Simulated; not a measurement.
# Sb3Au and its elements: formation energy from the elements, by script

Aim: a formation energy from the elements, for Sb3Au and its elements, run from a script.

The COD entry's cell or inner coordinates are ideal or old and differ from later refinements, so a difference from it is no clean test against experiment.

Computed with an electronic-structure code, driven from Python. Level of theory: DFT LDA, plane waves, PAW.

**Measured values to compare with.**

“Mechanisms for carbon adsorption on Au(110)-(2*1): A work function analysis”, 2018, arxiv:1805.06931 quotes, for a bulk crystal of Au at 298 K: lattice constant a 4.078 Å.

The runs below are set against these values where they give the same quantity.

## 1. The system

Sb3Au Im-3m: Symmetry: Im-3m, No. 229, cubic system. The conventional cell has a = 6.080 Å, b = 6.080 Å, c = 6.080 Å, α = 90.00°, β = 90.00°, γ = 90.00°. Around Sb (site symmetry 4/mmm) lie 4 Sb at 3.04 Å and 2 Au at 3.04 Å. Around Au (site symmetry m-3m) lie 6 Sb at 3.04 Å.

Sb R-3m: The structure is trigonal, space group R-3m (No. 166). The conventional cell has a = 4.308 Å, b = 4.308 Å, c = 11.274 Å, α = 90.00°, β = 90.00°, γ = 120.00°. Sb (site symmetry 3m) is surrounded by 3 Sb at 2.91 Å.

Au Fm-3m: It takes space group Fm-3m (No. 225, cubic). Conventional cell: a = 4.070 Å, b = 4.070 Å, c = 4.070 Å, α = 90.00°, β = 90.00°, γ = 90.00°. Around Au (site symmetry m-3m) lie 12 Au at 2.88 Å.

No structure file is read: the coordinates are typed or built in the script.

## 2. The script

Contents of sb3au.py:

```python
"""Heat of formation of Sb3Au at zero temperature, after relaxing cells and atoms."""

from collections import Counter
import warnings

import dft
import numpy as np

params = {
    "ecut": 420,
    "k_spacing": 0.3,
    "occupations": "fermi_dirac",
    "width_ev": 0.1,
}

PHASES = {
    "Sb3Au": (
        [[-3.04, 3.04, 3.04], [3.04, -3.04, 3.04], [3.04, 3.04, -3.04]],
        [
            ("Sb", [0.0, 0.5, 0.5]),
            ("Sb", [0.5, 0.0, 0.5]),
            ("Sb", [0.5, 0.5, 0.0]),
            ("Au", [0.0, 0.0, 0.0]),
        ],
    ),
    "Sb": (
        [[2.1542, 1.243728, 3.758], [-2.1542, 1.243728, 3.758], [0.0, -2.487456, 3.758]],
        [
            ("Sb", [0.23349, 0.23349, 0.23349]),
            ("Sb", [0.76651, 0.76651, 0.76651]),
        ],
    ),
    "Au": (
        [[0.0, 2.035, 2.035], [2.035, 0.0, 2.035], [2.035, 2.035, 0.0]],
        [
            ("Au", [0.0, 0.0, 0.0]),
        ],
    ),
}


def build(vectors, sites):
    crystal = dft.Crystal(lattice=dft.Lattice.of(vectors))
    for symbol, position in sites:
        crystal = crystal.atom(symbol, position)
    return crystal


def ground_state(name, crystal):
    calc = (
        crystal.calculation()
        .functional(dft.Functional.LDA)
        .basis(params["ecut"])
        .kpoints(spacing=params["k_spacing"])
        .occupations(params["occupations"], width=params["width_ev"])
        .stress()
    )
    calc = calc.relax(force_tolerance=0.01, max_steps=40, cell=True)
    return calc.run(threads=1, pin="off")


def counts(outcome):
    return Counter(site.symbol for site in outcome.lattice.sites)

def formation_energy(outcome, mu):
    n = counts(outcome)
    return (outcome.report["energy_sigma0_ev"] - sum(k * mu[element] for element, k in n.items())) / sum(n.values())


def volume_per_atom(outcome):
    return abs(np.linalg.det(outcome.lattice.cell_ang)) / len(outcome.lattice.sites)

warnings.simplefilter("ignore", dft.DeckWarning)

phases = {name: build(*cell) for name, cell in PHASES.items()}

done = {}
for name, crystal in phases.items():
    done[name] = ground_state(name, crystal)
    print(f"{name}: {done[name].report['energy_sigma0_ev']:.4f} eV, {len(done[name].lattice.sites)} atoms")

# chemical potentials of the elements at zero temperature
references = {"Sb": "Sb", "Au": "Au"}
mu = {element: done[name].report["energy_sigma0_ev"] / len(done[name].lattice.sites) for element, name in references.items()}

target = done["Sb3Au"]
heat = formation_energy(target, mu)
n = counts(target)
print("cell content:", dict(n), " volume", round(volume_per_atom(target), 3), "A^3/atom")
print("formation energy", round(heat, 4), "eV/atom,", round(heat * sum(n.values()), 4), "eV per cell")
print("bound against the elements" if heat < 0 else "unbound against the elements")
```

## 3. The input behind the calls

The package turns the script's settings into the engine's input (first run):

```yaml
crystal:
  lattice:
    - [-3.04, 3.04, 3.04]
    - [3.04, -3.04, 3.04]
    - [3.04, 3.04, -3.04]
  atoms:
    - { symbol: Sb, position: [0.0, 0.5, 0.5] }
    - { symbol: Sb, position: [0.5, 0.0, 0.5] }
    - { symbol: Sb, position: [0.5, 0.5, 0.0] }
    - { symbol: Au, position: [0.0, 0.0, 0.0] }
basis:
  ecutwfc: 420.0
kpoints:
  mp_grid:
    kspacing: 0.3
hamiltonian:
  xc: lda
scf:
  occupations:
    method: fermi_dirac
    width: 0.1
relax:
  f_tol: 0.01
  max_steps: 40
  cell: {}
output:
  stress: true
```

## 4. Launch

The run is started by

```console
$ python sb3au.py
```

What it wrote:

```text
Sb3Au: -31872.3326 eV, 4 atoms
Sb: -12671.6535 eV, 2 atoms
Au: -12864.9785 eV, 1 atoms
cell content: {<Element.SB: 'Sb'>: 3, <Element.AU: 'Au'>: 1}  volume 24.78 A^3/atom
formation energy 0.0315 eV/atom, 0.1261 eV per cell
unbound against the elements
```

It took 20 s on 1 thread of Arm Neoverse V2, shared host; peak memory 0.44 GiB.

## 5. Inputs of later runs

The engine's inputs for the other runs:

Run 2, against run 1:

```diff
@@ -3,3 +3,3 @@
-    - [-3.04, 3.04, 3.04]
-    - [3.04, -3.04, 3.04]
-    - [3.04, 3.04, -3.04]
+    - [2.1542, 1.243728, 3.758]
+    - [-2.1542, 1.243728, 3.758]
+    - [0.0, -2.487456, 3.758]
@@ -7,4 +7,2 @@
-    - { symbol: Sb, position: [0.0, 0.5, 0.5] }
-    - { symbol: Sb, position: [0.5, 0.0, 0.5] }
-    - { symbol: Sb, position: [0.5, 0.5, 0.0] }
-    - { symbol: Au, position: [0.0, 0.0, 0.0] }
+    - { symbol: Sb, position: [0.23349, 0.23349, 0.23349] }
+    - { symbol: Sb, position: [0.76651, 0.76651, 0.76651] }
```

Run 3, against run 1:

```diff
@@ -3,3 +3,3 @@
-    - [-3.04, 3.04, 3.04]
-    - [3.04, -3.04, 3.04]
-    - [3.04, 3.04, -3.04]
+    - [0.0, 2.035, 2.035]
+    - [2.035, 0.0, 2.035]
+    - [2.035, 2.035, 0.0]
@@ -7,3 +6,0 @@
-    - { symbol: Sb, position: [0.0, 0.5, 0.5] }
-    - { symbol: Sb, position: [0.5, 0.0, 0.5] }
-    - { symbol: Sb, position: [0.5, 0.5, 0.0] }
```

Lines on the test bed's own set-up are left out of the output.

## 6. The runs side by side

From the records of these 3 runs:

| run | system | space group at the end | energy (eV/atom) | from the elements (meV/atom) | final volume (Å³/atom) | pressure (GPa) | SCF cycles in all | CPU time (s) |
| --- | --- | --- | --- | --- | --- | --- | --- | --- |
| 1 | Sb3Au (4 atoms) | Im-3m | -7968.0832 | 31.5 | 24.78 | -0.03 | 27 | 9 |
| 2 | Sb (2 atoms) | R-3m | -6335.8268 | 0.0 | 29.48 | 0.00 | 37 | 8.9 |
| 3 | Au (1 atom) | Fm-3m | -12864.9785 | 0.0 | 16.57 | 0.01 | 27 | 1.8 |

Energies are extrapolated to zero smearing width, as in the script. Totals carry meaning only in balanced differences at one level of theory.

## 7. The relaxation of run 1, step by step

Relaxation path:

```
step  E - E(step 1) (eV/cell)  largest force component (eV/Å)  pressure (GPa)  volume (Å³)
   1                   0.0000                          0.0000           -7.51       112.38
   2                  -0.3417                          0.0000            2.08        96.73
   3                  -0.3549                          0.0000           -0.53        99.74
   4                  -0.3561                          0.0000           -0.03        99.12
   5                  -0.3530                          0.0000           -0.03        99.12
```

Step 1 is the start. Step 5 repeats the geometry before it on a plane-wave basis chosen anew for that cell, so its energy need not be comparable with the rows above.

Lengths and angles in the start's conventional setting:

|  | before | after | change |
| --- | --- | --- | --- |
| a (Å) | 6.080 | 5.831 | -4.1 % |
| b (Å) | 6.080 | 5.831 | -4.1 % |
| c (Å) | 6.080 | 5.831 | -4.1 % |
| volume (Å³/atom) | 28.09 | 24.78 | -11.8 % |
| shortest distance (Å) | 3.040 | 2.915 | -4.1 % |
| space group (0.01 Å) | Im-3m | Im-3m | same |

Forces and stress were held to the start's 48 operations: a distortion of lower symmetry was not tested.

## 8. The relaxation of run 3, step by step

The steps of the relaxation:

| step | energy from step 1 (eV/cell) | largest force component (eV/Å) | pressure (GPa) | volume (Å³) |
| --- | --- | --- | --- | --- |
| 1 | 0.0000 | 0.0000 | -3.18 | 16.85 |
| 2 | 0.0086 | 0.0000 | 7.15 | 16.02 |
| 3 | -0.0030 | 0.0000 | -0.25 | 16.59 |
| 4 | -0.0030 | 0.0000 | 0.01 | 16.57 |
| 5 | -0.0029 | 0.0000 | 0.01 | 16.57 |

Step 1 is the start. Step 5 repeats the geometry before it on a plane-wave basis chosen anew for that cell, so its energy need not be comparable with the rows above. Step 2 was tried and not accepted.

Lengths and angles in the start's conventional setting:

|  | before | after | change |
| --- | --- | --- | --- |
| a (Å) | 4.070 | 4.047 | -0.6 % |
| b (Å) | 4.070 | 4.047 | -0.6 % |
| c (Å) | 4.070 | 4.047 | -0.6 % |
| volume (Å³/atom) | 16.85 | 16.57 | -1.7 % |
| shortest distance (Å) | 2.878 | 2.861 | -0.6 % |
| space group (0.01 Å) | Fm-3m | Fm-3m | same |

Forces and stress were held to the start's 48 operations: a distortion of lower symmetry was not tested.

## 9. Outcome

```
                                 quantity        value
                            runs compared            3
energy of Sb3Au (run 1) from the elements  32 meV/atom
```

No cell tried lies below the elements: the best, Sb3Au, is 32 meV/atom above them. Temperature and entropy of mixing are left out. In run 1, the volume shrank by 11.8 % over 3 moves, and the space group stayed Im-3m. A measured lattice constant a of Au is 4.078 Å (298 K; quoted in “Mechanisms for carbon adsorption on Au(110)-(2*1): A work function analysis”, 2018, arxiv:1805.06931); the calculated 4.047 Å misses it by -0.8 %. That is the cell relaxed with LDA, without thermal expansion or zero-point motion. In run 3, over 2 moves the cell shrank by 1.7 % in volume, and the space group stayed Fm-3m. Caveats:
- For the metals among these cells the mesh is coarse, so their volumes and pressures are rough.
- Spin-orbit coupling, which matters for elements this heavy, is left out.
- The compound is the structure given, not necessarily its lowest; energies are at zero temperature, with no correction for gases. A semilocal functional's error on such energies is often 0.05 to 0.1 eV an atom, and 0.1 to 0.3 eV against gases such as O2 or F2.
